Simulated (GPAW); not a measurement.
Here is a GPAW 26.7.0 calculation.

File run.py:

```python
from ase import Atoms
from ase.dft.bandgap import bandgap
from ase.io import write
from gpaw import GPAW, PW

atoms = Atoms(['Te', 'Cd', 'Cd', 'S'],
              cell=[[4.4422174482, 0.0, 0.0],
                    [-2.2211087241, 3.8470731593, 0.0],
                    [0.0, 0.0, 7.269635]],
              scaled_positions=[[0.0, 0.0, 0.630038],
                                [0.0, 0.0, 0.024255],
                                [0.6666666667, 0.3333333333, 0.473542],
                                [0.6666666667, 0.3333333333, 0.120165]],
              pbc=True)

calc = GPAW(mode=PW(600),
            xc='TB09',
            kpts={'size': (6, 6, 4), 'gamma': True},
            occupations={'name': 'fermi-dirac', 'width': 0.05},
            nbands=31,
            convergence={'density': 1e-05, 'energy': 1e-05},
            eigensolver='cg',
            maxiter=150,
            txt='gpaw.txt')
atoms.calc = calc
energy = atoms.get_potential_energy()
calc.write('gs.gpw')
write('result.traj', atoms)
print('Fermi level:', round(calc.get_fermi_level(), 4), 'eV')
print(f'Gap: {bandgap(calc)[0]:.4f} eV, direct: {bandgap(calc, direct=True)[0]:.4f} eV')
```

Potentials or basis: GPAW PAW data sets for LDA (gpaw-data 1.2.1), pw.

Launch:

```sh
$ OMP_NUM_THREADS=1 python run.py
```

(1) What does it give for the band gap on the k mesh?

Answers

(1) 1.21 eV, direct.

Caveat: a model potential gives levels but no total energy; spin-orbit coupling is left out, which moves the levels of the heavy elements.

Timing: the TB-mBJ single point behind this (4 atoms in its input) took 2.4 min on one thread of Arm Neoverse V2. The host was shared, so the time is rough.
